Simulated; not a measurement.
**MoP4: properties at the relaxed cell**

The task, for MoP4: relax it again with other functionals.

Method: DFT PBE, scalar-relativistic, plane waves, PAW.

2 further runs of the same task are left out: 2 set aside as unsound or not needed.

### Step 1. The system as given

It takes space group C2/c (No. 15, monoclinic). Conventional cell: a = 5.342 Å, b = 11.213 Å, c = 5.860 Å, α = 90.00°, β = 110.69°, γ = 90.00°. Around Mo (site symmetry 2) lie 6 P at 2.40 to 2.48 Å. P (site symmetry 1) is surrounded by 2 P at 2.21 to 2.25 Å and 2 Mo at 2.40 to 2.48 Å. Around P (site symmetry 1) lie 3 P at 2.23 to 2.25 Å and 1 Mo at 2.46 Å.

Structure file:

```
Mo P
1.0
     2.67090   -5.60655   -0.00187
     2.67090    5.60655   -0.00187
    -2.06648    0.00000    5.48362
Mo P
2 8
Direct
  0.94107 0.05893 0.25000
  0.05893 0.94107 0.75000
  0.18422 0.37307 0.68273
  0.62693 0.81578 0.81727
  0.81578 0.62693 0.31727
  0.37307 0.18422 0.18273
  0.05535 0.49925 0.18941
  0.50075 0.94465 0.31059
  0.94465 0.50075 0.81059
  0.49925 0.05535 0.68941
```

It is the result of an earlier relaxation at this level (volume 16.42 Å³/atom; gap on the mesh: none (metal)).

### Step 2. Relaxing with PBEsol

Contents of input.yaml:

```yaml
crystal:
  lattice:
    - [2.6709038116, -5.6065527779, -0.0018704633]
    - [2.6709038116, 5.6065527779, -0.0018704633]
    - [-2.0664769181, 0.0, 5.4836221201]
  atoms:
    - { symbol: Mo, position: [0.9410749097, 0.0589250903, 0.25] }
    - { symbol: Mo, position: [0.0589250903, 0.9410749097, 0.75] }
    - { symbol: P, position: [0.1842205257, 0.373069453, 0.6827336258] }
    - { symbol: P, position: [0.626930547, 0.8157794743, 0.8172663742] }
    - { symbol: P, position: [0.8157794743, 0.626930547, 0.3172663742] }
    - { symbol: P, position: [0.373069453, 0.1842205257, 0.1827336258] }
    - { symbol: P, position: [0.0553465117, 0.4992476377, 0.1894062137] }
    - { symbol: P, position: [0.5007523623, 0.9446534883, 0.3105937863] }
    - { symbol: P, position: [0.9446534883, 0.5007523623, 0.8105937863] }
    - { symbol: P, position: [0.4992476377, 0.0553465117, 0.6894062137] }
basis:
  ecutwfc: 420
kpoints:
  mp_grid: { grid: [8, 8, 8] }
hamiltonian:
  xc: pbesol
scf:
  occupations: { method: gaussian, width: 0.1 }
output:
  forces: true
  stress: true
  eigenvalues: true
relax:
  adjacent_minimum: "off"
  f_tol: 0.005
  max_steps: 50
  cell: { stress_tol: 0.05 }
```

Launch:

```sh
> dft run input.yaml --threads 2 --pin off --max-ram 5120MiB --backend cpu --events-out ev --progress --plain --runs-dir out
```

Output:

```text
Warning: RAYON_NUM_THREADS=2 ignored (pool sized by the plan → 2); use --threads N
Engine: dft, aarch64-unknown-linux-gnu
Pseudopotentials: kind: paw
Pseudopotential: Mo, paw, valence charge 14, recommended cutoff 420 eV (normal), Mo.paw
Pseudopotential: P, paw, valence charge 5, recommended cutoff 420 eV (normal), P.paw
Functional definition: PBEsol
  exchange = pbesol_x
  correlation = pbesol_c
Crystal: 10 atoms, lattice volume = 164.186 Å³
Basis set: ecut = 420 eV, 3225 PW (Γ), exchange–correlation on 90×90×80 points (8 copies of the dense FFT grid, shifted against one another)
Bands: 44, of which v1, the nominal top of the filled ones, is band 34 counted from 1 (33 counted from 0)
Symmetry: 4 space group operations
Space group: C2/c (ITA 15), of the structure as read, at distance tolerance 5.5e-5 Å
k-points: 150 of 512
Non-local potential: Mo, projectors of the file, l = 0: 3, l = 1: 2, l = 2: 2, l = 3: 1
Non-local potential: P, projectors of the file, l = 0: 2, l = 1: 2, l = 2: 2
PAW form: soft (Blöchl's): semilocal exchange-correlation on the pseudo side does not see the compensation charge
PAW frozen core: Mo, regenerated for the run's functional, and the local potential with it (the file was generated under x = pbe(κ = 0.804, μ = 0.2195149727645171), c = pbe(β = 0.06672455060314922))
PAW frozen core: P, regenerated for the run's functional, and the local potential with it (the file was generated under x = pbe(κ = 0.804, μ = 0.2195149727645171), c = pbe(β = 0.06672455060314922))
PAW one-centre angular grid: Mo, 590 points (default); XC on 64 Gauss nodes
PAW one-centre angular grid: P, 110 points (default); XC on 64 Gauss nodes
Initial density: superposition of atomic densities (neutral atoms: chi_scale 0, normalization atom), corrected by the library's trained network
Initial wavefunctions: pseudopotential atomic-orbital guess
Functional: x = pbesol(κ = 0.804, μ = 0.12345679012345678), c = pbesol(β = 0.046)
SCF iter   1: F=—  HF=-15719.375770 eV  |F-HF|=—  |Δ(HF+E_count)|=         —  Δρ=7.47e-3  dr2=1.43e-1  ethr=1.77e-3  ⟨swp⟩=8.1  Hψ=33131  notcnv=0
preconditioner: auto → Kerker (q_TF=auto, 2.356 Å⁻¹)  [metal: Δε(μ)=0.013 eV  Ē_g=8.145 eV  σ=0.100 eV  W_gap=0.07  n_scr=36 (ndim 8)  ℏωp=20.9 eV  f_vac=0.000  D(μ)=0.85/eV (n_scr^D=0)]
SCF iter   2: F=—  HF=-15719.362395 eV  |F-HF|=—  |Δ(HF+E_count)|=   1.34e-2  Δρ=3.68e-3  dr2=2.93e-2  ethr=2.11e-4  ⟨swp⟩=1.0  Hψ=7808  notcnv=0  defer=11
SCF iter   3: F=—  HF=-15719.358636 eV  |F-HF|=—  |Δ(HF+E_count)|=   3.76e-3  Δρ=7.13e-4  dr2=1.68e-3  ethr=4.30e-5  ⟨swp⟩=2.6  Hψ=9045  notcnv=0  defer=11
SCF iter   4: F=—  HF=-15719.358490 eV  |F-HF|=—  |Δ(HF+E_count)|=   1.46e-4  Δρ=1.97e-4  dr2=1.67e-4  ethr=2.47e-6  ⟨swp⟩=2.6  Hψ=9699  notcnv=0  defer=11
SCF iter   5: F=—  HF=-15719.358482 eV  |F-HF|=—  |Δ(HF+E_count)|=   7.85e-6  Δρ=6.37e-5  dr2=1.78e-5  ethr=2.46e-7  ⟨swp⟩=2.3  Hψ=9155  notcnv=0  defer=11
SCF iter   6: F=—  HF=-15719.358468 eV  |F-HF|=—  |Δ(HF+E_count)|=   1.42e-5  Δρ=1.55e-5  dr2=5.78e-7  ethr=2.62e-8  ⟨swp⟩=2.0  Hψ=8901  notcnv=0  defer=11
SCF iter   7: F=-15719.358468 eV  HF=-15719.358468 eV  |F-HF|=1.37e-9  |Δ(HF+E_count)|=   3.52e-8  Δρ=3.14e-6  dr2=1.94e-8  ethr=1.47e-10  ⟨swp⟩=12.4  Hψ=34473  notcnv=0
SCF 1 converged in 7 iterations: F = -15719.358468 eV  dr2 = 1.94e-8
relax step   1: F+E_penalty+E_count = -15719.35846817 eV  Δ(F+E_penalty+E_count) = +0.000e0 eV  max|allowed force component| = 9.779e-2 eV/Å  Δτ_max = 0.0000 Å  P = -4.176 GPa  Ω = 164.186 Å³  (7 SCF iters, dr2 threshold 1.00e-7 eV, accepted)
Crystal: 10 atoms, lattice volume = 158.284 Å³
Basis set: ecut = 420 eV, 3081 PW (Γ), exchange–correlation on 90×90×80 points (8 copies of the dense FFT grid, shifted against one another)
Initial density: handed on by an earlier stage of this run
Initial wavefunctions: those handed on with the density
iter 1 solved again at ethr=5.65e-5 eV; its pass at ethr=3.10e-3 eV (dr2=3.84e-2 eV) is discarded
SCF iter   1: F=—  HF=-15719.426751 eV  |F-HF|=—  |Δ(HF+E_count)|=         —  Δρ=4.22e-3  dr2=4.18e-2  ethr=5.65e-5  ⟨swp⟩=2.0  Hψ=35467  notcnv=0
preconditioner: auto → Kerker (q_TF=auto, 2.370 Å⁻¹)  [metal: Δε(μ)=0.011 eV  Ē_g=8.330 eV  σ=0.100 eV  W_gap=0.06  n_scr=36 (ndim 8)  ℏωp=21.3 eV  f_vac=0.000  D(μ)=0.80/eV (n_scr^D=0)]
SCF iter   2: F=—  HF=-15719.421222 eV  |F-HF|=—  |Δ(HF+E_count)|=   5.53e-3  Δρ=2.34e-3  dr2=1.28e-2  ethr=5.65e-5  ⟨swp⟩=1.2  Hψ=6633  notcnv=0
SCF iter   3: F=—  HF=-15719.418455 eV  |F-HF|=—  |Δ(HF+E_count)|=   2.77e-3  Δρ=3.61e-4  dr2=4.14e-4  ethr=1.89e-5  ⟨swp⟩=2.8  Hψ=10045  notcnv=0
SCF iter   4: F=—  HF=-15719.418387 eV  |F-HF|=—  |Δ(HF+E_count)|=   6.77e-5  Δρ=1.22e-4  dr2=3.34e-5  ethr=6.09e-7  ⟨swp⟩=2.6  Hψ=10560  notcnv=0
SCF iter   5: F=—  HF=-15719.418388 eV  |F-HF|=—  |Δ(HF+E_count)|=   7.18e-7  Δρ=2.22e-5  dr2=1.52e-6  ethr=4.92e-8  ⟨swp⟩=2.4  Hψ=10644  notcnv=0
SCF iter   6: F=-15719.418388 eV  HF=-15719.418388 eV  |F-HF|=8.45e-8  |Δ(HF+E_count)|=   1.17e-7  Δρ=6.43e-6  dr2=1.83e-7  ethr=1.47e-9  ⟨swp⟩=8.5  Hψ=28536  notcnv=0
SCF 2 converged in 6 iterations: F = -15719.418388 eV  dr2 = 1.83e-7
relax step   2: F+E_penalty+E_count = -15719.41838761 eV  Δ(F+E_penalty+E_count) = -5.992e-2 eV  max|allowed force component| = 1.345e-1 eV/Å  Δτ_max = 0.0283 Å  P = +0.708 GPa  Ω = 158.284 Å³  energy of the carried Pulay correction = +1.290e-3 eV  (6 SCF iters, dr2 threshold 1.00e-6 eV, accepted)
Crystal: 10 atoms, lattice volume = 159.394 Å³
Basis set: ecut = 420 eV, 3109 PW (Γ), exchange–correlation on 90×90×80 points (8 copies of the dense FFT grid, shifted against one another)
iter 1 solved again at ethr=7.37e-6 eV; its pass at ethr=3.10e-3 eV (dr2=5.01e-3 eV) is discarded
SCF iter   1: F=—  HF=-15719.428192 eV  |F-HF|=—  |Δ(HF+E_count)|=         —  Δρ=1.37e-3  dr2=5.10e-3  ethr=7.37e-6  ⟨swp⟩=2.5  Hψ=36027  notcnv=0
preconditioner: auto → Kerker (q_TF=auto, 2.367 Å⁻¹)  [metal: Δε(μ)=0.030 eV  Ē_g=8.308 eV  σ=0.100 eV  W_gap=0.17  n_scr=36 (ndim 8)  ℏωp=21.2 eV  f_vac=0.000  D(μ)=0.88/eV (n_scr^D=0)]
SCF iter   2: F=—  HF=-15719.427531 eV  |F-HF|=—  |Δ(HF+E_count)|=   6.61e-4  Δρ=7.37e-4  dr2=1.48e-3  ethr=7.37e-6  ⟨swp⟩=1.1  Hψ=6623  notcnv=0
SCF iter   3: F=—  HF=-15719.427232 eV  |F-HF|=—  |Δ(HF+E_count)|=   2.99e-4  Δρ=1.09e-4  dr2=3.48e-5  ethr=2.18e-6  ⟨swp⟩=2.7  Hψ=9686  notcnv=0
SCF iter   4: F=—  HF=-15719.427211 eV  |F-HF|=—  |Δ(HF+E_count)|=   2.09e-5  Δρ=3.25e-5  dr2=2.65e-6  ethr=5.12e-8  ⟨swp⟩=2.7  Hψ=11188  notcnv=0
iter 5 did not close the SCF: its close was put off for the readings that it lacked (scf_convergence_deferred on its scf_iter line)
SCF iter   5: F=-15719.427210 eV  HF=-15719.427211 eV  |F-HF|=1.89e-8  |Δ(HF+E_count)|=   1.17e-7  Δρ=6.41e-6  dr2=1.20e-7  ethr=3.90e-9  ⟨swp⟩=2.4  Hψ=10507  notcnv=0
SCF iter   6: F=-15719.427211 eV  HF=-15719.427211 eV  |F-HF|=4.24e-9  |Δ(HF+E_count)|=   1.02e-8  Δρ=1.68e-6  dr2=1.07e-8  ethr=1.76e-10  ⟨swp⟩=4.4  Hψ=27352  notcnv=0
SCF 3 converged in 6 iterations: F = -15719.427211 eV  dr2 = 1.07e-8
relax step   3: F+E_penalty+E_count = -15719.42721052 eV  Δ(F+E_penalty+E_count) = -8.823e-3 eV  max|allowed force component| = 5.048e-2 eV/Å  Δτ_max = 0.0093 Å  P = -0.152 GPa  Ω = 159.394 Å³  energy of the carried Pulay correction = +1.044e-3 eV  (6 SCF iters, dr2 threshold 1.00e-6 eV, accepted)
[... 12 lines left out ...]
relax step   4: F+E_penalty+E_count = -15719.42772624 eV  Δ(F+E_penalty+E_count) = -5.157e-4 eV  max|allowed force component| = 1.381e-2 eV/Å  Δτ_max = 0.0018 Å  P = -0.082 GPa  Ω = 159.301 Å³  energy of the carried Pulay correction = +1.064e-3 eV  (6 SCF iters, dr2 threshold 1.59e-7 eV, accepted)
[... 12 lines left out ...]
relax step   5: F+E_penalty+E_count = -15719.42781253 eV  Δ(F+E_penalty+E_count) = -8.629e-5 eV  max|allowed force component| = 2.591e-3 eV/Å  Δτ_max = 0.0010 Å  P = -0.001 GPa  Ω = 159.210 Å³  energy of the carried Pulay correction = +1.085e-3 eV  (6 SCF iters, dr2 threshold 4.19e-8 eV, accepted)
Initial wavefunctions: pseudopotential atomic-orbital guess (no wavefunctions were taken with the density)
iter 1 solved again at ethr=1.76e-6 eV; its pass at ethr=3.10e-3 eV (dr2=1.20e-3 eV) is discarded
SCF iter   1: F=—  HF=-15719.426898 eV  |F-HF|=—  |Δ(HF+E_count)|=         —  Δρ=3.45e-5  dr2=2.13e-7  ethr=1.76e-6  ⟨swp⟩=3.0  Hψ=48626  notcnv=0
eigensolver tolerance schedule: the retry pair's looser diagonalisation over-reported the residual by 5610.20 of it (diagonalisation noise at an unbounded share of the residual, at the tolerance the schedule requests for it); recorded, not acted on — ethr = c·dr2/N_el stays at c = 1.0e-1
SCF iter   2: F=—  HF=-15719.426879 eV  |F-HF|=—  |Δ(HF+E_count)|=   1.93e-5  Δρ=1.82e-5  dr2=5.85e-8  ethr=3.14e-10  ⟨swp⟩=3.3  Hψ=15829  notcnv=0
SCF iter   3: F=—  HF=-15719.426879 eV  |F-HF|=—  |Δ(HF+E_count)|=   1.33e-7  Δρ=8.49e-7  dr2=6.06e-10  ethr=8.61e-11  ⟨swp⟩=2.1  Hψ=11942  notcnv=0
iter 4 did not close the SCF: its close was put off for the readings that it lacked (scf_convergence_deferred on its scf_iter line)
SCF iter   4: F=-15719.426879 eV  HF=-15719.426879 eV  |F-HF|=7.28e-12  |Δ(HF+E_count)|=  2.91e-11  Δρ=2.24e-7  dr2=4.04e-11  ethr=1.00e-12  ⟨swp⟩=2.2  Hψ=11301  notcnv=0
iter 5 did not close the SCF: its close was put off for the readings that it lacked (scf_convergence_deferred on its scf_iter line)
SCF iter   5: F=-15719.426879 eV  HF=-15719.426879 eV  |F-HF|=0.00e0  |Δ(HF+E_count)|=  7.28e-12  Δρ=5.20e-8  dr2=3.15e-12  ethr=1.00e-12  ⟨swp⟩=1.2  Hψ=6630  notcnv=0
iter 6 did not close the SCF: its close was put off for the readings that it lacked (scf_convergence_deferred on its scf_iter line)
SCF iter   6: F=-15719.426879 eV  HF=-15719.426879 eV  |F-HF|=3.64e-12  |Δ(HF+E_count)|=    0.00e0  Δρ=6.09e-9  dr2=7.08e-14  ethr=1.00e-12  ⟨swp⟩=1.2  Hψ=6632  notcnv=0
iter 7 did not close the SCF: its close was put off for the readings that it lacked (scf_convergence_deferred on its scf_iter line)
SCF iter   7: F=-15719.426879 eV  HF=-15719.426879 eV  |F-HF|=0.00e0  |Δ(HF+E_count)|=    0.00e0  Δρ=1.49e-9  dr2=7.84e-15  ethr=1.00e-12  ⟨swp⟩=1.2  Hψ=6630  notcnv=0
SCF iter   8: F=-15719.426879 eV  HF=-15719.426879 eV  |F-HF|=0.00e0  |Δ(HF+E_count)|=  1.82e-12  Δρ=4.15e-10  dr2=3.90e-16  ethr=1.00e-12  ⟨swp⟩=3.6  Hψ=18326  notcnv=0
SCF 6 converged in 8 iterations: F = -15719.426879 eV  dr2 = 3.90e-16
relax step   6: F+E_penalty+E_count = -15719.42687884 eV  Δ(F+E_penalty+E_count) = +9.337e-4 eV  max|allowed force component| = 2.601e-3 eV/Å  Δτ_max = 0.0000 Å  P = -0.009 GPa  Ω = 159.210 Å³  stress off target by 1.70e-2 GPa  SCF on the basis re-selected at this cell (its energy is not comparable with the rows above)  (8 SCF iters)
basis re-selected at this cell: Δ(F+E_penalty+E_count) = +9.337e-4 eV, ΔP = -0.008 GPa vs the last step (what re-selecting the basis moved, of the pressure what is left beyond the Pulay correction that the steps carried, after the strain that the cell walked since its last selection, with what the two solves' SCF thresholds leave and, on support functions, any second-order correction that the steps lacked; it is no measure of the basis error at this ecutwfc). This SCF's stress stands 1.70e-2 GPa from its target on what of the cell is left free (relax.cell.stress_tol is 5.00e-2 GPa) and its largest allowed force component is 2.60e-3 eV/Å (relax.f_tol is 5.00e-3 eV/Å): within both
SCF converged after 8 iterations
Free energy (F): -15719.426879 eV
Harris-Foulkes:  -15719.426879 eV  (|F-HF|=0.00e0)
Internal energy: -15719.422477 eV  (E = F + TS)
E sigma→0 (E₀):  -15719.424678 eV
Entropy (-TS):   -0.004402 eV (-0.440 meV/atom)
Fermi energy:    12.056905 eV
--- Per-component energies (eV) ---
  E_band       = -174.472541
  E_kinetic    = 1464.335879
  E_local      = -3240.834625  (includes V_loc(G=0)·N_el)
  E_nonlocal   = 559.576091
  E_hartree    = 1174.486850
  E_xc         = -861.776154
  E_vxc        = -954.390508  (∫ρ·V_xc dr)
  E_paw        = -10721.179236  (= ΣΔE_a)
  E_vpaw       = -352.133183  (= ΣTr[D̂ρ^β])
  E_aug_tail   = 0.000104  (compensation charges beyond the density's cutoff)
  E_ewald      = -4094.818753
  E_core_change = 0.787367  (= ΣΔE_core)
  E_smearing   = -0.004402  (= −TS)
  E_closure    = -0.000000  (closes the sum)
  Σ components = -15719.426879   (vs F -15719.426879, Δ=0.00e0)
--- Forces (eV/Å), atoms counted from 1 ---
  atom   1  Mo     0.00000000     0.00260096     0.00000000
  atom   2  Mo     0.00000000    -0.00260096     0.00000000
  atom   3  P     -0.00114300    -0.00184810     0.00065947
  atom   4  P      0.00114300    -0.00184810    -0.00065947
  atom   5  P      0.00114300     0.00184810    -0.00065947
  atom   6  P     -0.00114300     0.00184810     0.00065947
  atom   7  P      0.00061116    -0.00184797    -0.00064190
  atom   8  P     -0.00061116    -0.00184797     0.00064190
  atom   9  P     -0.00061116     0.00184797     0.00064190
  atom  10  P      0.00061116     0.00184797    -0.00064190
  max |Σ_I F_I| component: 1.73e-18 eV/Å
--- Stress (GPa, compression-positive) ---
       -0.009467       0.000000       0.009561
        0.000000      -0.013592       0.000000
        0.009561       0.000000      -0.004741
  P = ⅓ Tr σ = -0.0093 GPa (-0.093 kbar)
--- Band table (eV; the first three rows and the last of 150) ---
  k-point 0: bands = ["-48.7737", "-48.7527", "-23.2016", "-22.9908", "-22.9883", "-22.9718", "-22.8860", "-22.8664", "-4.1470", "-1.6055", "-0.2670", "0.0963", "0.7815", "1.3306", "2.5091", "4.5359", "4.6404", "5.1858", "5.2146", "5.7178", "6.3279", "6.8215", "7.0957", "7.1561", "7.7126", "8.1109", "8.3870", "8.4992", "8.7467", "9.4194", "10.9430", "11.3788", "11.4324", "11.7723", "12.3785", "12.5087", "13.2559", "14.3358", "14.4301", "14.5207", "14.6656", "15.5730", "15.6228", "15.7014"]
  k-point 1: bands = ["-48.7729", "-48.7535", "-23.1954", "-23.0142", "-22.9716", "-22.9702", "-22.8860", "-22.8675", "-4.0827", "-1.7791", "-0.2642", "0.0755", "0.8483", "1.3295", "2.6426", "4.3854", "4.6691", "5.2596", "5.2763", "5.8187", "6.3381", "6.5708", "7.0666", "7.4095", "7.7095", "8.0620", "8.2216", "8.3523", "9.2212", "9.3610", "10.6381", "11.0055", "11.4753", "12.1503", "12.3457", "12.7233", "13.4281", "13.9986", "14.3633", "14.4987", "14.6376", "15.3550", "15.4037", "15.8537"]
  k-point 2: bands = ["-48.7706", "-48.7558", "-23.1775", "-23.0450", "-22.9660", "-22.9604", "-22.8855", "-22.8709", "-3.8924", "-2.1976", "-0.2336", "0.0227", "0.9540", "1.3113", "3.0281", "4.1718", "4.7142", "5.1373", "5.3254", "6.1014", "6.4866", "6.5830", "7.0393", "7.3902", "7.5844", "7.7980", "8.1031", "8.6732", "9.4278", "9.6091", "10.1030", "10.4087", "11.5482", "12.1551", "12.6903", "12.9876", "13.4080", "13.9844", "14.1295", "14.3268", "14.7456", "15.1400", "15.5911", "15.6174"]
  k-point 149: bands = ["-48.7632", "-48.7632", "-23.1168", "-23.1168", "-22.9562", "-22.9562", "-22.8803", "-22.8803", "-2.9548", "-2.9548", "-0.4576", "-0.4576", "0.9561", "0.9561", "3.5585", "3.5585", "4.7805", "4.7805", "6.1898", "6.1898", "7.0265", "7.0265", "7.1417", "7.1417", "8.6437", "8.6437", "9.1447", "9.1447", "9.4555", "9.4555", "9.6623", "9.6623", "10.3974", "10.3974", "13.3109", "13.3109", "13.3715", "13.3715", "13.8710", "13.8710", "14.6445", "14.6445", "15.1244", "15.1244"]
--- Relaxed structure (5 steps of the walk, 5 accepted, 1 SCFs on fresh bases) ---
  F+E_penalty+E_count = -15719.42687884 eV   max|allowed force component| = 2.601e-3 eV/Å   (the final SCF, on the basis selected at the relaxed cell)
  cell:  # Å, volume = 159.2096 Å³
    - [2.6469024056170323, -5.557469469533267, 0.004573915660110675]
    - [2.6469024056170323, 5.557469469533267, 0.004573915660110703]
    - [-2.0347290259526205, 1.3718236225566048e-17, 5.408066328644877]
  atoms:
    - { symbol: Mo, position: [0.9420206118568316, 0.057979388143168414, 0.24999999999999994] }
    - { symbol: Mo, position: [0.057979388143168276, 0.9420206118568314, 0.7499999999999998] }
    - { symbol: P, position: [0.183002654479808, 0.3741566579694993, 0.6820383584071368] }
    - { symbol: P, position: [0.6258433420305005, 0.8169973455201918, 0.8179616415928629] }
    - { symbol: P, position: [0.8169973455201918, 0.6258433420305005, 0.317961641592863] }
    - { symbol: P, position: [0.3741566579694993, 0.18300265447980807, 0.1820383584071368] }
    - { symbol: P, position: [0.05678767951985854, 0.4973528259638276, 0.19005923527112664] }
    - { symbol: P, position: [0.5026471740361723, 0.9432123204801413, 0.3099407647288733] }
    - { symbol: P, position: [0.9432123204801414, 0.5026471740361724, 0.8099407647288732] }
    - { symbol: P, position: [0.49735282596382757, 0.0567876795198585, 0.6900592352711264] }
```

Wall time 3.2 min (2 threads of Arm Neoverse V2, shared host); peak memory 1.1 GiB.

Step by step:

```
step  E - E(step 1) (eV/cell)  largest force component (eV/Å)  pressure (GPa)  volume (Å³)
   1                   0.0000                          0.0978           -4.18       164.19
   2                  -0.0599                          0.1345            0.71       158.28
   3                  -0.0687                          0.0505           -0.15       159.39
   4                  -0.0693                          0.0138           -0.08       159.30
   5                  -0.0693                          0.0026            0.00       159.21
   6                  -0.0684                          0.0026           -0.01       159.21
```

Step 1 is the start. Step 6 repeats the geometry before it on a plane-wave basis chosen anew for that cell, so its energy need not be comparable with the rows above.

Lengths and angles in the start's conventional setting:

|  | before | after | change |
| --- | --- | --- | --- |
| a (Å) | 5.342 | 5.294 | -0.9 % |
| b (Å) | 11.213 | 11.115 | -0.9 % |
| c (Å) | 5.860 | 5.778 | -1.4 % |
| β (°) | 110.69 | 110.52 | -0.2 % |
| volume (Å³/atom) | 16.42 | 15.92 | -3.0 % |
| shortest distance (Å) | 2.213 | 2.196 | -0.8 % |
| space group (0.01 Å) | C2/c | C2/c | same |

Forces and stress were held to the start's 4 operations: a distortion of lower symmetry was not tested.

(Part 1 of 4 ends here.)
